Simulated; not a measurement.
# SiC: a line through an energy map

One line of a two-coordinate grid on SiC (F-43m, No. 216; 2 atoms in the cell): amplitude of mode 4 (798 cm⁻¹) is varied, at amplitude of mode 5 (798 cm⁻¹) = −0.012 Å.

The COD entry's cell or inner coordinates are ideal or old and differ from later refinements, so a difference from it is no clean test against experiment.

Program: an electronic-structure code. Level of theory: DFT LDA, scalar-relativistic, plane waves, PAW. These are calculated values, not measurements.

3 further runs of the same task are left out: 3 set aside as unsound or not needed.

## (1) The system as given

Symmetry: F-43m, No. 216, cubic system. Conventional cell: a = 4.329 Å, b = 4.329 Å, c = 4.329 Å, α = 90.00°, β = 90.00°, γ = 90.00°. Si (site symmetry -43m) is surrounded by 4 C at 1.87 Å. C (site symmetry -43m) is surrounded by 4 Si at 1.87 Å.

Coordinates:

```cif
data_structure
_symmetry_space_group_name_H-M 'F-43m'
_symmetry_Int_Tables_number 216
_cell_length_a 4.3288
_cell_length_b 4.3288
_cell_length_c 4.3288
_cell_angle_alpha 90.000
_cell_angle_beta 90.000
_cell_angle_gamma 90.000
_cell_volume 81.12
loop_
_atom_site_label
_atom_site_type_symbol
_atom_site_symmetry_multiplicity
_atom_site_Wyckoff_symbol
_atom_site_fract_x
_atom_site_fract_y
_atom_site_fract_z
_atom_site_occupancy
Si1 Si 4 a 0.00000 0.00000 0.00000 1
C1 C 4 c 0.25000 0.25000 0.25000 1
```

This cell was relaxed beforehand with the same method: volume 10.14 Å³/atom, gap on the mesh 1.30 eV.

## (2) Plan of the line

The energy is mapped over two normal modes frozen in (zone-centre modes of the cell shown).

- amplitude of mode 4 (798 cm⁻¹), largest displacement: 11 values from −0.060 to 0.060 Å
- amplitude of mode 5 (798 cm⁻¹), largest displacement: 11 values from −0.060 to 0.060 Å

Nothing else is relaxed (the cell and all other modes fixed). Energies count from the relaxed high-symmetry cell. Points are written as (first, second).

The modes come from a phonon run on the reference cell, made beforehand.

The patterns, per unit of each coordinate (Å):

```tsv
atom	x1	y1	z1	x2	y2	z2
Si1	-0.428	0.000	0.000	0.000	0.000	-0.428
C2	1.000	0.000	0.000	0.000	0.000	1.000
```

## (3) Grid point (−0.060 Å, −0.012 Å)

Contents of input.yaml:

```yaml
crystal:
  lattice:
    - [0.0, 2.164410537, 2.164410537]
    - [2.164410537, 0.0, 2.164410537]
    - [2.164410537, 2.164410537, 0.0]
  atoms:
    - { symbol: Si, position: [-0.0047421615, 0.0071132423, 0.0047421615] }
    - { symbol: C, position: [0.7610884694, 0.7333672959, 0.7389115306] }
basis:
  ecutwfc: 520.0
kpoints:
  mp_grid: { grid: [12, 12, 12] }
hamiltonian:
  xc: lda
  pseudopotentials: { kind: paw, paw: { folder: soft_1 } }
scf:
  occupations: { method: gaussian, width: 0.05 }
output:
  forces: true
  stress: true
  eigenvalues: true
  write_density: true
  write_potential: true
  elf: true
  volumetric_format: npy
```

Launch:

```bash
$ dft run input.yaml --threads 1 --pin off --max-ram 2048MiB --backend cpu --events-out ev --progress --plain --runs-dir out
```

The log of the run:

```text
Warning: <dir> the record states the generating functional pbe (its physics header spells it `PBE`), which answers neither for hamiltonian.xc's functional nor for the lda family's — results may be inconsistent (PPs are generated against a specific XC)
Warning: <dir> the record states the generating functional pbe (its physics header spells it `PBE`), which answers neither for hamiltonian.xc's functional nor for the lda family's — results may be inconsistent (PPs are generated against a specific XC)
Warning: RAYON_NUM_THREADS=1 ignored (pool sized by the plan → 1); use --threads N
Engine: dft, x86_64-unknown-linux-gnu
Pseudopotentials: kind: paw
Pseudopotential: Si, paw, valence charge 4, recommended cutoff 420 eV (normal), <dir>
Pseudopotential: C, paw, valence charge 4, recommended cutoff 420 eV (normal), <dir>
Functional definition: SPW92
  exchange = slater_x
  correlation = pw_c
Crystal: 2 atoms, lattice volume = 20.279 Å³
Basis set: ecut = 520 eV, 537 PW (Γ)
Bands: 8, of which v1, the nominal top of the filled ones, is band 4 counted from 1 (3 counted from 0)
Symmetry: 1 space group operations
Space group: P1 (ITA 1), of the structure as read, at distance tolerance 2.7e-5 Å
k-points: 868 of 1728 (time reversal used)
Non-local potential: Si, projectors of the file, l = 0: 2, l = 1: 2, l = 2: 1
Non-local potential: C, projectors of the file, l = 0: 2, l = 1: 2, l = 2: 1
PAW form: soft (Blöchl's): semilocal exchange-correlation on the pseudo side does not see the compensation charge
PAW frozen core: Si, regenerated for the run's functional, and the local potential with it (the file was generated under x = pbe(κ = 0.804, μ = 0.2195149727645171), c = pbe(β = 0.06672455060314922))
PAW frozen core: C, regenerated for the run's functional, and the local potential with it (the file was generated under x = pbe(κ = 0.804, μ = 0.2195149727645171), c = pbe(β = 0.06672455060314922))
PAW one-centre angular grid: Si, 110 points (default); XC on 64 Gauss nodes
PAW one-centre angular grid: C, 110 points (default); XC on 64 Gauss nodes
Initial density: superposition of atomic densities (chi_scale 0.1, normalization cell, long waves kept (reshape's long-wave potential 0.00 eV rms))
Initial wavefunctions: pseudopotential atomic-orbital guess
Functional: x = slater, c = lda
SCF iter   1: F=—  HF=-853.751569 eV  |F-HF|=—  |Δ(HF+E_count)|=         —  Δρ=1.42e-1  dr2=4.96e0  ethr=3.10e-3  ⟨swp⟩=6.3  Hψ=60154  notcnv=0
preconditioner: auto → none  [insulator: Δε(μ)=2.923 eV  Ē_g=14.859 eV  σ=0.050 eV  W_gap=1.00  n_scr=0 (ndim 8)  ℏωp=23.3 eV  f_vac=0.000  D(μ)=0.00/eV (n_scr^D=0)  ε∞_Penn≈3.5]
SCF iter   2: F=—  HF=-852.242074 eV  |F-HF|=—  |Δ(HF+E_count)|=    1.51e0  Δρ=5.09e-2  dr2=3.44e-1  ethr=3.10e-3  ⟨swp⟩=3.0  Hψ=24094  notcnv=0
SCF iter   3: F=—  HF=-852.141628 eV  |F-HF|=—  |Δ(HF+E_count)|=   1.00e-1  Δρ=1.90e-2  dr2=3.81e-2  ethr=3.10e-3  ⟨swp⟩=2.3  Hψ=14487  notcnv=0
SCF iter   4: F=—  HF=-852.132866 eV  |F-HF|=—  |Δ(HF+E_count)|=   8.76e-3  Δρ=1.38e-3  dr2=1.92e-4  ethr=4.76e-4  ⟨swp⟩=2.0  Hψ=10433  notcnv=0
SCF iter   5: F=—  HF=-852.132939 eV  |F-HF|=—  |Δ(HF+E_count)|=   7.27e-5  Δρ=1.73e-4  dr2=2.00e-6  ethr=2.41e-6  ⟨swp⟩=2.3  Hψ=10367  notcnv=0
SCF iter   6: F=—  HF=-852.132941 eV  |F-HF|=—  |Δ(HF+E_count)|=   2.00e-6  Δρ=3.76e-5  dr2=1.59e-7  ethr=1.25e-9  ⟨swp⟩=10.8  Hψ=53408  notcnv=0
SCF iter   7: F=-852.132941 eV  HF=-852.132941 eV  |F-HF|=1.25e-9  |Δ(HF+E_count)|=   5.36e-8  Δρ=6.80e-6  dr2=3.98e-9  ethr=1.25e-9  ⟨swp⟩=7.9  Hψ=32675  notcnv=0
SCF 1 converged in 7 iterations: F = -852.132941 eV  dr2 = 3.98e-9
SCF converged after 7 iterations
Free energy (F): -852.132941 eV
Harris-Foulkes:  -852.132941 eV  (|F-HF|=1.25e-9)
Internal energy: -852.132941 eV  (E = F + TS)
E sigma→0 (E₀):  -852.132941 eV
Fermi energy:    10.333231 eV
--- Per-component energies (eV) ---
  E_band       = 28.618011
  E_kinetic    = 134.402297
  E_local      = -96.153015  (includes V_loc(G=0)·N_el)
  E_nonlocal   = 47.497609
  E_hartree    = 31.408516
  E_xc         = -105.229955
  E_vxc        = -109.146107  (∫ρ·V_xc dr)
  E_paw        = -577.683036  (= ΣΔE_a)
  E_vpaw       = -10.799655  (= ΣTr[D̂ρ^β])
  E_aug_tail   = 0.000011  (compensation charges beyond the density's cutoff)
  E_ewald      = -286.522532
  E_core_change = 0.147163  (= ΣΔE_core)
  E_smearing   = -0.000000  (= −TS)
  E_closure    = 0.000000  (closes the sum)
  Σ components = -852.132941   (vs F -852.132941, Δ=0.00e0)
--- Forces (eV/Å), atoms counted from 1 ---
  atom   1  Si    -1.67262791     0.10544503    -0.34445026
  atom   2  C      1.67263393    -0.10544511     0.34445122
  max |Σ_I F_I| component: 6.02e-6 eV/Å
--- Stress (GPa, compression-positive) ---
        0.043927      -1.214476       0.462426
       -1.214477       1.486871      -5.950274
        0.462426      -5.950274       1.426458
  P = ⅓ Tr σ = 0.9858 GPa (9.858 kbar)
--- Band table (eV; the first three rows and the last of 868) ---
  k-point 0: bands = ["-5.9869", "9.0615", "9.5139", "9.8898", "15.9577", "16.6937", "16.8261", "17.0307"]
  k-point 1: bands = ["-5.8482", "8.5101", "9.2827", "9.7855", "16.1254", "16.8509", "16.9304", "17.3139"]
  k-point 2: bands = ["-5.4356", "6.9608", "8.9925", "9.5346", "15.9314", "17.1684", "17.5134", "18.0202"]
  k-point 867: bands = ["-2.3816", "1.0276", "8.0748", "8.5974", "15.0523", "16.3398", "16.9132", "19.5077"]
```

It took 14 s on 1 thread of Intel Xeon 6975P-C (Granite Rapids), shared host; peak memory 0.57 GiB.

Density in a lattice plane of the grid's cell (edges 3.06 and 3.06 Å, at 0.007 of the third edge), which holds Si.

Ten even steps from '0' (0.09 e/Å³) to '9' (0.86 e/Å³):
```
001123444444334444443211
111123555555555555555432
211123556666666666666543
322223456677777777776654
432223455677888988876654
432223344567889999887654
332222233456789999987654
322111122344678999987654
321111111223457899987654
321100000112345788987654
321100000011234567887754
321100000001123456787764
432100000000112345677765
432110000000012234566665
432211000000011233455554
332221100000011223333333
222222111000011222222222
111222221111111222221111
001123332221122233321100
001123443332223333332110
```
Columns run along the first of these edges and rows up along the second, over one cell in 24 and 20 even steps from the bottom left corner. Atoms in the plane (fractional): Si at (1.00, 0.00).

ELF in the same plane.

Values, 12 rows by 12 columns:
```
0.30 0.28 0.39 0.69 0.80 0.77 0.71 0.71 0.77 0.80 0.64 0.39
0.34 0.22 0.36 0.70 0.84 0.83 0.77 0.74 0.78 0.84 0.82 0.64
0.59 0.32 0.33 0.63 0.82 0.84 0.79 0.72 0.73 0.80 0.84 0.80
0.69 0.45 0.34 0.48 0.70 0.78 0.78 0.72 0.68 0.72 0.78 0.78
0.65 0.46 0.30 0.31 0.49 0.65 0.73 0.73 0.71 0.72 0.74 0.72
0.61 0.42 0.24 0.16 0.25 0.45 0.63 0.73 0.78 0.80 0.78 0.73
0.67 0.44 0.22 0.10 0.11 0.24 0.46 0.67 0.80 0.85 0.85 0.79
0.73 0.50 0.25 0.10 0.07 0.12 0.27 0.52 0.73 0.84 0.86 0.83
0.64 0.49 0.31 0.16 0.09 0.10 0.17 0.33 0.51 0.65 0.71 0.71
0.36 0.31 0.31 0.29 0.23 0.20 0.23 0.30 0.34 0.33 0.36 0.40
0.32 0.22 0.30 0.45 0.45 0.40 0.39 0.45 0.44 0.30 0.22 0.30
0.45 0.30 0.35 0.61 0.69 0.63 0.58 0.63 0.68 0.58 0.33 0.31
```
Columns run along the first of these edges and rows up along the second, over one cell in 12 and 12 even steps from the bottom left corner. Atoms in the plane (fractional): Si at (1.00, 0.00).

Both are smooth fields of the valence electrons: close to the nuclei they are not physical.

Maxima of ELF outside the ion cores: 0.93 on the C–Si line, 0.9 Å from C; 0.92 on the Si–C line, 0.9 Å from Si.

That is 75 meV from the zero.

## (4) Grid point (−0.048 Å, −0.012 Å)

Contents of input.yaml:

```yaml
crystal:
  lattice:
    - [0.0, 2.164410537, 2.164410537]
    - [2.164410537, 0.0, 2.164410537]
    - [2.164410537, 2.164410537, 0.0]
  atoms:
    - { symbol: Si, position: [-0.0035566211, 0.0059277019, 0.0035566211] }
    - { symbol: C, position: [0.758316352, 0.7361394133, 0.741683648] }
basis:
  ecutwfc: 520.0
kpoints:
  mp_grid: { grid: [12, 12, 12] }
hamiltonian:
  xc: lda
  pseudopotentials: { kind: paw, paw: { folder: soft_1 } }
scf:
  occupations: { method: gaussian, width: 0.05 }
output:
  forces: true
  stress: true
  eigenvalues: true
```

Launch:

```bash
$ dft run input.yaml --threads 1 --pin off --max-ram 2048MiB --backend cpu --events-out ev --progress --plain --runs-dir out
```

The log of the run, cut to the lines that bear on the results:

```text
Warning: <dir> the record states the generating functional pbe (its physics header spells it `PBE`), which answers neither for hamiltonian.xc's functional nor for the lda family's — results may be inconsistent (PPs are generated against a specific XC)
[...]
Warning: RAYON_NUM_THREADS=1 ignored (pool sized by the plan → 1); use --threads N
[...]
Pseudopotentials: kind: paw
Pseudopotential: Si, paw, valence charge 4, recommended cutoff 420 eV (normal), <dir>
Pseudopotential: C, paw, valence charge 4, recommended cutoff 420 eV (normal), <dir>
Functional definition: SPW92
[...]
Crystal: 2 atoms, lattice volume = 20.279 Å³
Basis set: ecut = 520 eV, 537 PW (Γ)
Bands: 8, of which v1, the nominal top of the filled ones, is band 4 counted from 1 (3 counted from 0)
Symmetry: 1 space group operations
Space group: P1 (ITA 1), of the structure as read, at distance tolerance 2.7e-5 Å
k-points: 868 of 1728 (time reversal used)
[...]
SCF iter   1: F=—  HF=-853.769451 eV  |F-HF|=—  |Δ(HF+E_count)|=         —  Δρ=1.42e-1  dr2=4.94e0  ethr=3.10e-3  ⟨swp⟩=6.3  Hψ=60101  notcnv=0
[...]
SCF iter   7: F=-852.158775 eV  HF=-852.158775 eV  |F-HF|=9.75e-10  |Δ(HF+E_count)|=   4.44e-8  Δρ=6.26e-6  dr2=3.31e-9  ethr=1.25e-9  ⟨swp⟩=4.2  Hψ=21032  notcnv=0
[...]
SCF converged after 7 iterations
Free energy (F): -852.158775 eV
[...]
E sigma→0 (E₀):  -852.158775 eV
Fermi energy:    10.302504 eV
[...]
--- Forces (eV/Å), atoms counted from 1 ---
  atom   1  Si    -1.34265136     0.08425924    -0.34186895
  atom   2  C      1.34266438    -0.08425938     0.34187206
[...]
--- Stress (GPa, compression-positive) ---
        0.059270      -1.202233       0.370508
       -1.202233       0.983527      -4.747497
        0.370508      -4.747497       0.924076
  P = ⅓ Tr σ = 0.6556 GPa (6.556 kbar)
--- Band table (eV; the first three rows and the last of 868) ---
  k-point 0: bands = ["-5.9851", "9.1487", "9.5087", "9.8205", "15.9717", "16.7161", "16.8285", "16.9906"]
[...]
```

Run time: 10 s. Hardware: 1 thread of Intel Xeon 6975P-C (Granite Rapids), shared host; peak memory 0.58 GiB.

That is 49 meV from the zero.

## (5) The run at (−0.036 Å, −0.012 Å)

Changes to input.yaml since step 4:

```diff
@@ -6,4 +6,4 @@
   atoms:
-    - { symbol: Si, position: [-0.0035566211, 0.0059277019, 0.0035566211] }
-    - { symbol: C, position: [0.758316352, 0.7361394133, 0.741683648] }
+    - { symbol: Si, position: [-0.0023710808, 0.0047421615, 0.0023710808] }
+    - { symbol: C, position: [0.7555442347, 0.7389115306, 0.7444557653] }
 basis:
@@ -21 +21,5 @@
   eigenvalues: true
+  write_density: true
+  write_potential: true
+  elf: true
+  volumetric_format: npy
```

Launch:

```bash
$ dft run input.yaml --threads 1 --pin off --max-ram 2048MiB --backend cpu --events-out ev --progress --plain --runs-dir out
```

The log of the run:

```text
Warning: <dir> the record states the generating functional pbe (its physics header spells it `PBE`), which answers neither for hamiltonian.xc's functional nor for the lda family's — results may be inconsistent (PPs are generated against a specific XC)
Warning: <dir> the record states the generating functional pbe (its physics header spells it `PBE`), which answers neither for hamiltonian.xc's functional nor for the lda family's — results may be inconsistent (PPs are generated against a specific XC)
Warning: RAYON_NUM_THREADS=1 ignored (pool sized by the plan → 1); use --threads N
Engine: dft, x86_64-unknown-linux-gnu
Pseudopotentials: kind: paw
Pseudopotential: Si, paw, valence charge 4, recommended cutoff 420 eV (normal), <dir>
Pseudopotential: C, paw, valence charge 4, recommended cutoff 420 eV (normal), <dir>
Functional definition: SPW92
  exchange = slater_x
  correlation = pw_c
Crystal: 2 atoms, lattice volume = 20.279 Å³
Basis set: ecut = 520 eV, 537 PW (Γ)
Bands: 8, of which v1, the nominal top of the filled ones, is band 4 counted from 1 (3 counted from 0)
Symmetry: 1 space group operations
Space group: P1 (ITA 1), of the structure as read, at distance tolerance 2.7e-5 Å
k-points: 868 of 1728 (time reversal used)
Non-local potential: Si, projectors of the file, l = 0: 2, l = 1: 2, l = 2: 1
Non-local potential: C, projectors of the file, l = 0: 2, l = 1: 2, l = 2: 1
PAW form: soft (Blöchl's): semilocal exchange-correlation on the pseudo side does not see the compensation charge
PAW frozen core: Si, regenerated for the run's functional, and the local potential with it (the file was generated under x = pbe(κ = 0.804, μ = 0.2195149727645171), c = pbe(β = 0.06672455060314922))
PAW frozen core: C, regenerated for the run's functional, and the local potential with it (the file was generated under x = pbe(κ = 0.804, μ = 0.2195149727645171), c = pbe(β = 0.06672455060314922))
PAW one-centre angular grid: Si, 110 points (default); XC on 64 Gauss nodes
PAW one-centre angular grid: C, 110 points (default); XC on 64 Gauss nodes
Initial density: superposition of atomic densities (chi_scale 0.1, normalization cell, long waves kept (reshape's long-wave potential 0.00 eV rms))
Initial wavefunctions: pseudopotential atomic-orbital guess
Functional: x = slater, c = lda
SCF iter   1: F=—  HF=-853.783421 eV  |F-HF|=—  |Δ(HF+E_count)|=         —  Δρ=1.42e-1  dr2=4.92e0  ethr=3.10e-3  ⟨swp⟩=6.3  Hψ=60055  notcnv=0
preconditioner: auto → none  [insulator: Δε(μ)=3.082 eV  Ē_g=14.862 eV  σ=0.050 eV  W_gap=1.00  n_scr=0 (ndim 8)  ℏωp=23.3 eV  f_vac=0.000  D(μ)=0.00/eV (n_scr^D=0)  ε∞_Penn≈3.5]
SCF iter   2: F=—  HF=-852.286661 eV  |F-HF|=—  |Δ(HF+E_count)|=    1.50e0  Δρ=5.07e-2  dr2=3.40e-1  ethr=3.10e-3  ⟨swp⟩=3.0  Hψ=24068  notcnv=0
SCF iter   3: F=—  HF=-852.187532 eV  |F-HF|=—  |Δ(HF+E_count)|=   9.91e-2  Δρ=1.90e-2  dr2=3.80e-2  ethr=3.10e-3  ⟨swp⟩=2.3  Hψ=14466  notcnv=0
SCF iter   4: F=—  HF=-852.178856 eV  |F-HF|=—  |Δ(HF+E_count)|=   8.68e-3  Δρ=1.39e-3  dr2=1.95e-4  ethr=4.75e-4  ⟨swp⟩=2.0  Hψ=10420  notcnv=0
SCF iter   5: F=—  HF=-852.178926 eV  |F-HF|=—  |Δ(HF+E_count)|=   7.00e-5  Δρ=1.68e-4  dr2=1.85e-6  ethr=2.44e-6  ⟨swp⟩=2.3  Hψ=10360  notcnv=0
SCF iter   6: F=—  HF=-852.178928 eV  |F-HF|=—  |Δ(HF+E_count)|=   1.80e-6  Δρ=3.44e-5  dr2=1.20e-7  ethr=1.25e-9  ⟨swp⟩=10.7  Hψ=52644  notcnv=0
SCF iter   7: F=-852.178928 eV  HF=-852.178928 eV  |F-HF|=7.24e-10  |Δ(HF+E_count)|=   3.60e-8  Δρ=5.73e-6  dr2=2.70e-9  ethr=1.25e-9  ⟨swp⟩=7.6  Hψ=31897  notcnv=0
SCF 1 converged in 7 iterations: F = -852.178928 eV  dr2 = 2.70e-9
SCF converged after 7 iterations
Free energy (F): -852.178928 eV
Harris-Foulkes:  -852.178928 eV  (|F-HF|=7.24e-10)
Internal energy: -852.178928 eV  (E = F + TS)
E sigma→0 (E₀):  -852.178928 eV
Fermi energy:    10.270162 eV
--- Per-component energies (eV) ---
  E_band       = 28.637649
  E_kinetic    = 134.339496
  E_local      = -95.959410  (includes V_loc(G=0)·N_el)
  E_nonlocal   = 47.457090
  E_hartree    = 31.361700
  E_xc         = -105.216269
  E_vxc        = -109.130703  (∫ρ·V_xc dr)
  E_paw        = -577.675078  (= ΣΔE_a)
  E_vpaw       = -10.792113  (= ΣTr[D̂ρ^β])
  E_aug_tail   = 0.000011  (compensation charges beyond the density's cutoff)
  E_ewald      = -286.633631
  E_core_change = 0.147163  (= ΣΔE_core)
  E_smearing   = -0.000000  (= −TS)
  E_closure    = 0.000000  (closes the sum)
  Σ components = -852.178928   (vs F -852.178928, Δ=0.00e0)
--- Forces (eV/Å), atoms counted from 1 ---
  atom   1  Si    -1.00964816     0.06313776    -0.33986065
  atom   2  C      1.00966501    -0.06313789     0.33986645
  max |Σ_I F_I| component: 1.69e-5 eV/Å
--- Stress (GPa, compression-positive) ---
        0.071091      -1.192627       0.278210
       -1.192627       0.591325      -3.553184
        0.278210      -3.553184       0.532622
  P = ⅓ Tr σ = 0.3983 GPa (3.983 kbar)
--- Band table (eV; the first three rows and the last of 868) ---
  k-point 0: bands = ["-5.9837", "9.2333", "9.5046", "9.7497", "15.9826", "16.7406", "16.8305", "16.9523"]
  k-point 1: bands = ["-5.8451", "8.6503", "9.2918", "9.6454", "16.1573", "16.8965", "16.9730", "17.1992"]
  k-point 2: bands = ["-5.4331", "7.0500", "9.0310", "9.3995", "15.9561", "17.2250", "17.4854", "17.9719"]
  k-point 867: bands = ["-2.3481", "0.9631", "8.2228", "8.5177", "15.0665", "16.4871", "16.8250", "19.5176"]
```

Run time: 14 s. Hardware: 1 thread of Intel Xeon 6975P-C (Granite Rapids), shared host; peak memory 0.57 GiB.

Density in a lattice plane of the grid's cell (edges 3.06 and 3.06 Å, at 0.005 of the third edge), which holds Si.

Ten even steps from '0' (0.09 e/Å³) to '9' (0.91 e/Å³):
```
001123444444444444443211
111123455555555555555432
211123556666666666666543
322223456677788877776654
332223455677889998876654
332222344567889999887654
332222233456789999987654
322111122334578999987654
321111111223456889987654
321100000112345678887654
321100000011234567887654
321100000001123456777654
322100000000112345667654
432110000000011234566655
432210000000011223445554
332211100000011122333333
222222111000011122222222
111222221111111222221111
001122322222222233221100
000123433332223333332100
```
Columns run along the first of these edges and rows up along the second, over one cell in 24 and 20 even steps from the bottom left corner. Atoms in the plane (fractional): Si at (1.00, 0.00).

ELF in the same plane.

Values, 12 rows by 12 columns:
```
0.30 0.28 0.39 0.70 0.82 0.79 0.72 0.73 0.79 0.81 0.66 0.40
0.35 0.22 0.36 0.71 0.85 0.85 0.78 0.74 0.78 0.85 0.83 0.66
0.61 0.32 0.33 0.64 0.83 0.85 0.80 0.72 0.73 0.80 0.85 0.82
0.70 0.46 0.34 0.49 0.71 0.79 0.79 0.72 0.68 0.72 0.78 0.79
0.66 0.47 0.31 0.31 0.49 0.66 0.73 0.73 0.72 0.72 0.74 0.73
0.62 0.43 0.24 0.16 0.25 0.45 0.64 0.74 0.79 0.80 0.79 0.73
0.67 0.44 0.22 0.10 0.11 0.24 0.46 0.67 0.80 0.86 0.85 0.80
0.72 0.50 0.25 0.10 0.07 0.11 0.26 0.51 0.73 0.84 0.86 0.83
0.64 0.49 0.31 0.16 0.10 0.10 0.17 0.32 0.50 0.65 0.72 0.71
0.36 0.31 0.31 0.30 0.24 0.21 0.23 0.31 0.34 0.33 0.37 0.40
0.31 0.22 0.30 0.47 0.47 0.42 0.41 0.47 0.46 0.31 0.22 0.29
0.46 0.31 0.35 0.62 0.70 0.65 0.61 0.65 0.70 0.60 0.34 0.31
```
Columns run along the first of these edges and rows up along the second, over one cell in 12 and 12 even steps from the bottom left corner. Atoms in the plane (fractional): Si at (1.00, 0.00).

Both are smooth fields of the valence electrons: close to the nuclei they are not physical.

The highest ELF values outside the cores: 0.93 on the C–Si line, 0.9 Å from C.

Energy on the map's scale: 29 meV.

(Part 1 of 2 ends here.)
